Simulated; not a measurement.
# Ta3Ru: densities and their differences

Aim: see in Ta3Ru how the density differs from that of free atoms, which states sit where, how compression changes the bonding charge, how the functional moves the density and how the density follows a moved atom. The geometry is as listed and is not relaxed.

Method: DFT r2SCAN, scalar-relativistic, plane waves, PAW.

**1. Starting point**

Symmetry: Cmmm, No. 65, orthorhombic system. The conventional cell has a = 3.338 Å, b = 4.685 Å, c = 8.814 Å, α = 90.00°, β = 90.00°, γ = 90.00°. Ta (site symmetry mm2) has 2 Ru at 2.67 Å and 6 Ta at 2.86 to 2.88 Å as nearest neighbours. Ta (site symmetry mmm) is surrounded by 8 Ta at 2.86 to 2.88 Å. Ru (site symmetry mmm) is surrounded by 4 Ta at 2.67 Å and 4 Ru at 2.88 Å.

As a file:

```
Ta Ru
1.0
     1.66909   -2.34231    0.00000
     1.66909    2.34231    0.00000
     0.00000    0.00000    8.81420
Ta Ru
3 1
Direct
  0.50000 0.50000 0.76388
  0.00000 0.00000 0.50000
  0.50000 0.50000 0.23612
  0.00000 0.00000 0.00000
```

The structure comes from the Materials Project (structure only).

**2. Ground state at the listed geometry**

input.yaml reads:

```yaml
crystal:
  lattice:
    - [1.66909, -2.342311, 0.0]
    - [1.66909, 2.342311, 0.0]
    - [0.0, 0.0, 8.814198]
  atoms:
    - { symbol: Ta, position: [0.5, 0.5, 0.763884] }
    - { symbol: Ta, position: [0.0, 0.0, 0.5] }
    - { symbol: Ta, position: [0.5, 0.5, 0.236116] }
    - { symbol: Ru, position: [0.0, 0.0, 0.0] }
basis:
  ecutwfc: 500
  fft_grid_basis: typed
kpoints:
  mp_grid: { grid: [12, 12, 4] }
hamiltonian:
  xc: r2scan
  pseudopotentials: { kind: paw }
scf:
  occupations: { method: gaussian, width: 0.05 }
output:
  forces: true
  stress: true
  eigenvalues: true
  bader: true
  write_density: true
  volumetric_format: npy
  elf: true
```

The run is started by

```console
> dft run input.yaml --threads 1 --pin off --max-ram 2560MiB --backend cpu --events-out ev --progress --plain --runs-dir out
```

Log (excerpt; [...] marks lines left out):

```text
Warning: RAYON_NUM_THREADS=1 ignored (pool sized by the plan → 1); use --threads N
[...]
Pseudopotentials: kind: paw
Pseudopotential: Ta, paw, valence charge 13, recommended cutoff 500 eV (meta_gga), Ta.paw
Pseudopotential: Ru, paw, valence charge 16, recommended cutoff 500 eV (meta_gga), Ru.paw
Functional definition: r2SCAN
[...]
Crystal: 4 atoms, lattice volume = 68.919 Å³
Basis set: ecut = 500 eV, 1731 PW (Γ), exchange–correlation on 96×96×288 points (64 copies of the dense FFT grid, shifted against one another)
Bands: 33, of which v1, the nominal top of the filled ones, is band 28 counted from 1 (27 counted from 0)
Symmetry: 8 space group operations
Space group: Cmmm (ITA 65), of the structure as read, at distance tolerance 4.1e-5 Å
k-points: 129 of 576
[...]
SCF iter   1: F=—  HF=-35724.131628 eV  |F-HF|=—  |Δ(HF+E_count)|=         —  Δρ=2.59e-2  dr2=1.92e0  dr2_τ=1.21e-1  ethr=1.77e-3  ⟨swp⟩=5.3  Hψ=15126  notcnv=0
[...]
SCF iter  10: F=-35724.125137 eV  HF=-35724.125137 eV  |F-HF|=2.46e-8  |Δ(HF+E_count)|=   1.15e-9  Δρ=3.41e-6  dr2=2.64e-8  dr2_τ=6.90e-10  ethr=1.11e-10  ⟨swp⟩=2.7  Hψ=13919  notcnv=0
[...]
SCF converged after 10 iterations
Free energy (F): -35724.125137 eV
[...]
E sigma→0 (E₀):  -35724.122232 eV
Entropy (-TS):   -0.005810 eV (-1.452 meV/atom)
Fermi energy:    19.227310 eV
[...]
--- Forces (eV/Å), atoms counted from 1 ---
  atom   1  Ta    -0.00000000     0.00000000     0.11618233
  atom   2  Ta     0.00000000     0.00000000     0.00000000
  atom   3  Ta     0.00000000    -0.00000000    -0.11618233
  atom   4  Ru    -0.00000000     0.00000000     0.00000000
[...]
--- Stress (GPa, compression-positive) ---
       -4.919709       0.000000       0.000000
        0.000000      -3.260528       0.000000
        0.000000       0.000000      -5.290528
  P = ⅓ Tr σ = -4.4903 GPa (-44.903 kbar)
--- Band table (eV; the first three rows and the last of 129) ---
[...]
--- Bader charges: 4 sites ---
  site symbol  charge [e]  shift [e]
     0     Ta      0.4125     0.0008
     1     Ta      0.0626     0.0000
     2     Ta      0.4124     0.0008
     3     Ru     -0.8875     0.0015
  estimated error of the sums over rays = 5.1e-4 e
```

It took 2.5 min on 1 thread of Arm Neoverse N1, shared host; peak memory 0.69 GiB.

**3. The fields of the base run**

Axes a, b and c in the maps are those of this run's conventional cell (a, b, c = 3.338, 4.685, 8.814 Å).

Density in a lattice plane of the grid's cell (edges 3.34 and 8.81 Å, at 0.000 of the third edge), which holds Ta and Ru.

Values in e/Å³, 12 rows by 6 columns:
```
 2.57  1.10  0.34  0.25  0.34  1.10
 0.28  0.34  1.53  3.35  1.53  0.34
 0.22  0.34  3.65  3.39  3.65  0.34
 0.25  0.28  0.59  1.24  0.59  0.28
 2.22  0.95  0.29  0.25  0.29  0.95
 3.04  3.74  0.35  0.22  0.35  3.74
 2.22  0.95  0.29  0.25  0.29  0.95
 0.25  0.28  0.59  1.24  0.59  0.28
 0.22  0.34  3.65  3.39  3.65  0.34
 0.28  0.34  1.53  3.35  1.53  0.34
 2.57  1.10  0.34  0.25  0.34  1.10
10.06  5.39  0.42  0.21  0.42  5.39
```
Columns run along the first of these edges and rows up along the second, over one cell in 6 and 12 even steps from the bottom left corner. Atoms in the plane (fractional): Ta at (0.50, 0.76), Ta at (0.00, 0.50), Ta at (0.50, 0.24), Ru at (0.00, 0.00).

ELF in the same plane.

Ten even steps from '0' (0.00) to '9' (0.71):
```
8973444379
5544222445
4434787434
6328858823
6329606923
7526999625
4443333344
6534555435
8972474279
0593363395
8972474279
6534555435
4443333344
7526999625
6329606923
6328858823
4434787434
5544222445
8973444379
1783353387
```
Columns run along the first of these edges and rows up along the second, over one cell in 10 and 20 even steps from the bottom left corner. Atoms in the plane (fractional): Ta at (0.50, 0.76), Ta at (0.00, 0.50), Ta at (0.50, 0.24), Ru at (0.00, 0.00).

Both are smooth fields of the valence electrons: close to the nuclei they are not physical.

The highest ELF values outside the cores: 0.59 between the atoms, 1.8 Å from Ta.

The reference for the deformation density is the superposition of neutral spherical atoms (taken from a run stopped after its first cycle, not shown).

Deformation density: the crystal less neutral atoms. These are valence pseudo-densities (PAW): inside the atomic spheres they are not the true ones.

Deformation density in a lattice plane of the grid's cell (edges 2.88 and 8.81 Å, at 0.000 of the third edge), which holds Ta and Ru.

Ten even steps from '0' (-254.39 × 10⁻³ e/Å³) to '9' (54.30 × 10⁻³ e/Å³):
```
03589853
57999997
99999999
99988899
98888888
99999999
88999998
66799976
87679767
39878789
87679767
66799976
88999998
99999999
98888888
99988899
99999999
57999997
03589853
15279725
```
Columns run along the first of these edges and rows up along the second, over one cell in 8 and 20 even steps from the bottom left corner. Atoms in the plane (fractional): Ta at (0.00, 0.50), Ru at (0.00, 0.00).

> Describe the bonding charge.

Ru–Ta (2.67 Å): Δρ is +0.06 e/Å³ at the midpoint.
Ta–Ta (2.86 Å): Δρ is +0.02 e/Å³ at the midpoint.
Ru–Ru (2.88 Å): Δρ is +0.04 e/Å³ at the midpoint.
In all about 0.31 e an atom is rearranged against the free atoms.
Bader charges: Ta +0.06 to +0.41 and Ru −0.89 e.

**4. Densities by energy window**

The windows are set from the levels of the base run, in eV from its Fermi level.

input.yaml, as its differences from that of step 2:

```diff
@@ -20,9 +20,26 @@
   occupations: { method: gaussian, width: 0.05 }
+  n_extra_bands: 6
 output:
   forces: true
-  stress: true
+  stress: false
   eigenvalues: true
-  bader: true
-  write_density: true
+  bader: false
+  write_density: false
   volumetric_format: npy
-  elf: true
+  band_densities:
+    - { e_range: [-0.25, 0.25] }
+    - { e_range: [-1.2, 0.0] }
+    - { e_range: [0.0, 1.2] }
+    - { e_range: [-8.44, -5.61] }
+    - { e_range: [-5.61, -2.81] }
+  dos:
+    e_range: [-30, 8]
+    de: 0.02
+    method: { smearing: { sigma: 0.03, scheme: gaussian } }
+    projected: { site_lists: { Ru: [Ru], Ta: [Ta] } }
+checkpoint:
+  read: start.run
+  write: ck
+  compress: false
+  write_wavefunctions: false
+  write_every: 100000
```

The run is started by

```console
> dft run input.yaml --threads 1 --pin off --max-ram 2560MiB --backend cpu --events-out ev --progress --plain --runs-dir out
```

Log (excerpt; [...] marks lines left out):

```text
Warning: RAYON_NUM_THREADS=1 ignored (pool sized by the plan → 1); use --threads N
scf.n_extra_bands = 6 over 28 filled bands (N_el = 55.0): the run solves 34 bands
[...]
[... 4 set-up lines as earlier in the session ...]
[...]
Crystal: 4 atoms, lattice volume = 68.919 Å³
Basis set: ecut = 500 eV, 1731 PW (Γ), exchange–correlation on 96×96×288 points (64 copies of the dense FFT grid, shifted against one another)
Bands: 34, of which v1, the nominal top of the filled ones, is band 28 counted from 1 (27 counted from 0)
[... 2 set-up lines as earlier in the session ...]
k-points: 129 of 576
[...]
SCF converged after 2 iterations
Free energy (F): -35724.125137 eV
[...]
E sigma→0 (E₀):  -35724.122232 eV
Entropy (-TS):   -0.005810 eV (-1.452 meV/atom)
Fermi energy:    19.227295 eV
[...]
--- Forces (eV/Å), atoms counted from 1 ---
  atom   1  Ta    -0.00000000     0.00000000     0.11631519
  atom   2  Ta    -0.00000000     0.00000000     0.00000000
  atom   3  Ta     0.00000000    -0.00000000    -0.11631519
  atom   4  Ru     0.00000000     0.00000000     0.00000000
[...]
--- Band table (eV; the first three rows and the last of 129) ---
[...]
--- Band densities, each state counted as filled ---
  window                                       electrons  max residual (eV)  cut levels
  e_range: [-0.25, 0.25]                        1.944444             2.5e-4           0
  e_range: [-1.2, 0]                            5.309028             3.6e-6           0
  e_range: [0, 1.2]                             3.979167             4.4e-4           0
  e_range: [-8.44, -5.61]                       0.982639             2.3e-6           0
  e_range: [-5.61, -2.81]                       9.583333             2.4e-6           0
```

Wall time 65 s (1 thread of Arm Neoverse N1, shared host); peak memory 0.69 GiB.

```csv
window (eV from the Fermi level),what it holds,electrons a cell,main Löwdin character
−8.4 to −5.6 eV,the lower third of the occupied valence band,0.98,Ta 6s (65 %) and Ru 5s (20 %)
−5.6 to −2.8 eV,the middle third of the occupied valence band,9.58,"Ru 4d (40 %), Ta 5d (40 %) and Ta 6s (15 %)"
−1.2 to 0.0 eV,the filled states just under the Fermi level,5.31,Ta 5d (70 %) and Ru 4d (20 %)
−0.25 to +0.25 eV,the states at the Fermi level,1.94,Ta 5d (60 %) and Ru 4d (35 %)
0.0 to +1.2 eV,the empty states just over the Fermi level,3.98,Ta 5d (60 %) and Ru 4d (35 %)
```

Density of the states at the Fermi level, scaled to one electron a cell, in a lattice plane of the grid's cell (edges 2.88 and 8.81 Å, at 0.000 of the third edge), which holds Ta and Ru.

Ten even steps from ' ' (4.77 × 10⁻³ per Å³) to '@' (195.68 × 10⁻³ per Å³):
```
::::..      ..::
                
                
                
                
                
                
                
                
  ....      ....
                
                
                
                
                
                
                
                
::::..      ..::
@@%%--      --%%
```
Columns run along the first of these edges and rows up along the second, over one cell in 8 and 20 even steps from the bottom left corner. Atoms in the plane (fractional): Ta at (0.00, 0.50), Ru at (0.00, 0.00).

Löwdin projections on the PAW files' atomic orbitals give Ta 5d (60 %) and Ru 4d (35 %). In space (atomic cells sized by Bader volumes) the density divides as Ta about 60 % and Ru about 40 %. 

**5. The cell at 90 % of its volume**

Fractional coordinates and the k mesh are kept.

input.yaml, as its differences from that of step 2:

```diff
@@ -2,5 +2,5 @@
   lattice:
-    - [1.66909, -2.342311, 0.0]
-    - [1.66909, 2.342311, 0.0]
-    - [0.0, 0.0, 8.814198]
+    - [1.611488677, -2.2614764059, 0.0]
+    - [1.611488677, 2.2614764059, 0.0]
+    - [0.0, 0.0, 8.5100146028]
   atoms:
```

The run is started by

```console
> dft run input.yaml --threads 1 --pin off --max-ram 2560MiB --backend cpu --events-out ev --progress --plain --runs-dir out
```

Log:

```text
Warning: RAYON_NUM_THREADS=1 ignored (pool sized by the plan → 1); use --threads N
Engine: dft, aarch64-unknown-linux-gnu
[... 4 set-up lines as earlier in the session ...]
  parameter k0 = 0.174
  parameter k1 = 0.065
  parameter a1 = 4.9479
  exchange = r2scan_x(k0 = k0, k1 = k1, a1 = a1)
  correlation = r2scan_c
Crystal: 4 atoms, lattice volume = 62.027 Å³
Basis set: ecut = 500 eV, 1571 PW (Γ), exchange–correlation on 96×96×256 points (64 copies of the dense FFT grid, shifted against one another)
Bands: 33, of which v1, the nominal top of the filled ones, is band 28 counted from 1 (27 counted from 0)
[... 1 set-up line as earlier in the session ...]
Space group: Cmmm (ITA 65), of the structure as read, at distance tolerance 4.0e-5 Å
k-points: 129 of 576
Non-local potential: Ta, projectors of the file, l = 0: 3, l = 1: 2, l = 2: 2, l = 3: 1
Non-local potential: Ru, projectors of the file, l = 0: 3, l = 1: 2, l = 2: 2, l = 3: 1
PAW form: soft (Blöchl's): semilocal exchange-correlation on the pseudo side does not see the compensation charge
PAW frozen core: Ta, regenerated for the run's functional (the file was generated under x = pbe(κ = 0.804, μ = 0.2195149727645171), c = pbe(β = 0.06672455060314922))
PAW frozen core: Ru, regenerated for the run's functional (the file was generated under x = pbe(κ = 0.804, μ = 0.2195149727645171), c = pbe(β = 0.06672455060314922))
PAW one-centre angular grid: Ta, 590 points (default); XC on 160 Gauss nodes
PAW one-centre angular grid: Ru, 590 points (default); XC on 160 Gauss nodes
Initial density: superposition of atomic densities (neutral atoms: chi_scale 0, normalization atom), corrected by the library's trained network
Initial wavefunctions: pseudopotential atomic-orbital guess
Functional: x = r2scan, c = r2scan; τ floored in thin density (d = 2e-4 eV/Å³)
SCF iter   1: F=—  HF=-35723.788557 eV  |F-HF|=—  |Δ(HF+E_count)|=         —  Δρ=3.02e-2  dr2=2.69e0  dr2_τ=1.54e-1  ethr=1.77e-3  ⟨swp⟩=5.6  Hψ=15455  notcnv=0
preconditioner: auto → Kerker (q_TF=auto, 2.674 Å⁻¹)  [metal: Δε(μ)=0.004 eV  Ē_g=5.181 eV  σ=0.050 eV  W_gap=0.05  n_scr=18 (ndim 8)  ℏωp=22.6 eV  f_vac=0.000  D(μ)=3.07/eV (n_scr^D=34)]
SCF iter   2: F=—  HF=-35723.826410 eV  |F-HF|=—  |Δ(HF+E_count)|=   3.79e-2  Δρ=2.86e-2  dr2=1.12e0  dr2_τ=1.49e-1  ethr=1.77e-3  ⟨swp⟩=2.1  Hψ=6037  notcnv=0  defer=129
SCF iter   3: F=—  HF=-35723.772152 eV  |F-HF|=—  |Δ(HF+E_count)|=   5.43e-2  Δρ=5.07e-3  dr2=4.78e-2  dr2_τ=1.57e-3  ethr=1.77e-3  ⟨swp⟩=2.0  Hψ=4787  notcnv=0  defer=129
SCF iter   4: F=—  HF=-35723.770379 eV  |F-HF|=—  |Δ(HF+E_count)|=   1.77e-3  Δρ=1.72e-3  dr2=3.67e-3  dr2_τ=3.26e-4  ethr=8.68e-5  ⟨swp⟩=1.7  Hψ=5305  notcnv=0  defer=128
SCF iter   5: F=—  HF=-35723.769811 eV  |F-HF|=—  |Δ(HF+E_count)|=   5.68e-4  Δρ=1.05e-3  dr2=1.96e-3  dr2_τ=6.63e-5  ethr=6.68e-6  ⟨swp⟩=2.0  Hψ=7500  notcnv=0  defer=127
SCF iter   6: F=—  HF=-35723.769797 eV  |F-HF|=—  |Δ(HF+E_count)|=   1.38e-5  Δρ=6.22e-4  dr2=5.17e-4  dr2_τ=2.38e-5  ethr=3.57e-6  ⟨swp⟩=1.4  Hψ=4274  notcnv=0  defer=127
SCF iter   7: F=—  HF=-35723.769772 eV  |F-HF|=—  |Δ(HF+E_count)|=   2.55e-5  Δρ=1.57e-4  dr2=3.24e-5  dr2_τ=3.04e-7  ethr=9.40e-7  ⟨swp⟩=1.1  Hψ=4168  notcnv=0  defer=127
SCF iter   8: F=—  HF=-35723.769771 eV  |F-HF|=—  |Δ(HF+E_count)|=   3.95e-7  Δρ=2.13e-5  dr2=4.26e-7  dr2_τ=3.03e-8  ethr=5.88e-8  ⟨swp⟩=1.5  Hψ=4368  notcnv=0  defer=127
SCF iter   9: F=—  HF=-35723.769771 eV  |F-HF|=—  |Δ(HF+E_count)|=   2.85e-8  Δρ=2.48e-5  dr2=9.94e-7  dr2_τ=3.30e-8  ethr=1.82e-10  ⟨swp⟩=9.3  Hψ=18465  notcnv=0
SCF iter  10: F=-35723.769771 eV  HF=-35723.769771 eV  |F-HF|=1.72e-9  |Δ(HF+E_count)|=   4.03e-8  Δρ=1.65e-6  dr2=2.44e-9  dr2_τ=1.87e-10  ethr=1.82e-10  ⟨swp⟩=3.4  Hψ=16135  notcnv=0
SCF 1 converged in 10 iterations: F = -35723.769771 eV  dr2 = 2.44e-9
SCF converged after 10 iterations
Free energy (F): -35723.769771 eV
Harris-Foulkes:  -35723.769771 eV  (|F-HF|=1.72e-9)
Internal energy: -35723.763565 eV  (E = F + TS)
E sigma→0 (E₀):  -35723.766668 eV
Entropy (-TS):   -0.006206 eV (-1.552 meV/atom)
Fermi energy:    21.696844 eV
--- Per-component energies (eV) ---
  E_band       = -331.542286
  E_kinetic    = 1630.095199
  E_local      = -3069.211509  (includes V_loc(G=0)·N_el)
  E_nonlocal   = 391.994289
  E_hartree    = 1098.361109
  E_xc         = -802.727101
  E_vxc        = -940.803103  (∫ρ·V_xc dr)
  E_paw        = -28750.597100  (= ΣΔE_a)
  E_vpaw       = -593.317677  (= ΣTr[D̂ρ^β])
  E_aug_tail   = 0.000342  (compensation charges beyond the density's cutoff)
  E_vtau       = 52.979279  (kinetic-family band-sum trace: ∫τ·v_τ [+ j·A + Jᵃ·Aᵃ] dr)
  E_ewald      = -6219.098998
  E_core_change = -2.579796  (= ΣΔE_core)
  E_smearing   = -0.006206  (= −TS)
  E_closure    = 0.000000  (closes the sum)
  Σ components = -35723.769771   (vs F -35723.769771, Δ=0.00e0)
--- Forces (eV/Å), atoms counted from 1 ---
  atom   1  Ta     0.00000000     0.00000000    -0.21735357
  atom   2  Ta    -0.00000000     0.00000000     0.00000000
  atom   3  Ta     0.00000000     0.00000000     0.21735357
  atom   4  Ru     0.00000000     0.00000000     0.00000000
  max |Σ_I F_I| component: 1.97e-31 eV/Å
--- Stress (GPa, compression-positive) ---
       22.707555       0.000000       0.000000
        0.000000      22.705203       0.000000
        0.000000       0.000000      24.355438
  P = ⅓ Tr σ = 23.2561 GPa (232.561 kbar)
--- Band table (eV; the first three rows and the last of 129) ---
  k-point 0: bands = ["-53.3367", "-47.3755", "-47.3674", "-46.9547", "-22.7135", "-22.4283", "-22.1716", "-13.8166", "-13.4595", "-12.9079", "-12.8504", "-12.5950", "-12.5941", "-12.5836", "-12.3529", "-12.2054", "12.8509", "15.3290", "15.6647", "15.9186", "17.6440", "19.2067", "20.1223", "20.1754", "20.4377", "20.6906", "21.1703", "21.6408", "22.0423", "22.9120", "23.9020", "24.3449", "24.9130"]
  k-point 1: bands = ["-53.3367", "-47.3774", "-47.3655", "-46.9547", "-22.7134", "-22.4283", "-22.1716", "-13.8414", "-13.4212", "-12.9160", "-12.8410", "-12.5973", "-12.5949", "-12.5942", "-12.3542", "-12.2054", "13.0698", "14.5855", "15.7664", "16.2785", "17.6536", "19.2518", "19.8808", "20.1891", "20.7884", "20.8815", "21.1708", "21.9151", "21.9853", "22.7795", "23.2531", "23.8315", "25.3245"]
  k-point 2: bands = ["-53.3367", "-47.3788", "-47.3641", "-46.9548", "-22.7134", "-22.4283", "-22.1716", "-13.8627", "-13.3858", "-12.9224", "-12.8333", "-12.6117", "-12.5948", "-12.5944", "-12.3554", "-12.2054", "13.6505", "13.7319", "15.8090", "16.4368", "17.6634", "19.2999", "19.7496", "20.1720", "21.0902", "21.1712", "21.3068", "21.7262", "22.1621", "22.8842", "22.9226", "23.0774", "25.4541"]
  k-point 128: bands = ["-53.2506", "-47.2122", "-47.2045", "-46.7999", "-22.7199", "-22.6606", "-22.6057", "-14.0410", "-13.9546", "-13.5160", "-13.4906", "-13.4207", "-13.3991", "-13.1462", "-12.8999", "-12.5312", "15.9988", "16.3518", "16.3845", "17.0297", "17.3967", "17.4148", "17.6946", "20.1880", "21.0832", "21.1686", "22.4897", "23.0830", "24.7268", "25.0814", "25.1630", "25.7879", "26.6815"]
--- Bader charges: 4 sites ---
  site symbol  charge [e]  shift [e]
     0     Ta      0.4157     0.0013
     1     Ta      0.0561     0.0000
     2     Ta      0.4157     0.0013
     3     Ru     -0.8875     0.0027
  estimated error of the sums over rays = 8.5e-4 e
```

Wall time 2.4 min (1 thread of Arm Neoverse N1, shared host); peak memory 0.65 GiB.

Deformation density at this volume.

Deformation density in a lattice plane of the grid's cell (edges 2.78 and 8.51 Å, at 0.000 of the third edge), which holds Ta and Ru.

Values in 10⁻³ e/Å³, 12 rows by 6 columns:
```
-192.26  -66.96   26.30   54.35   26.30  -66.96
  55.63   51.85   35.70   22.37   35.70   51.85
  28.14   19.44   15.96   17.75   15.96   19.44
  31.98   36.05   46.91   52.64   46.91   36.05
 -42.69  -77.17   -9.63   39.58   -9.63  -77.17
-144.17   44.97  -22.79   10.25  -22.79   44.97
 -42.69  -77.17   -9.63   39.58   -9.63  -77.17
  31.98   36.05   46.91   52.64   46.91   36.05
  28.14   19.44   15.96   17.75   15.96   19.44
  55.63   51.85   35.70   22.37   35.70   51.85
-192.26  -66.96   26.30   54.35   26.30  -66.96
-187.74 -131.18  -75.77   40.83  -75.77 -131.18
```
Columns run along the first of these edges and rows up along the second, over one cell in 6 and 12 even steps from the bottom left corner. Atoms in the plane (fractional): Ta at (0.00, 0.50), Ru at (0.00, 0.00).

Ru–Ta (2.58 Å): Δρ is +0.07 e/Å³ at the midpoint. Ta–Ta (2.76 Å): Δρ is +0.02 e/Å³ at the midpoint. Ru–Ru (2.78 Å): Δρ is +0.04 e/Å³ at the midpoint. Outside the cores the largest gain is 0.07 e/Å³, 1.1 Å from a Ru nucleus, and the largest loss 0.09 e/Å³, at the edge of the Ru core regions. In all about 0.28 e an atom is rearranged against the free atoms. Bader charges: Ta +0.06 to +0.42 and Ru −0.89 e.

(Continued in part 2 of 2.)
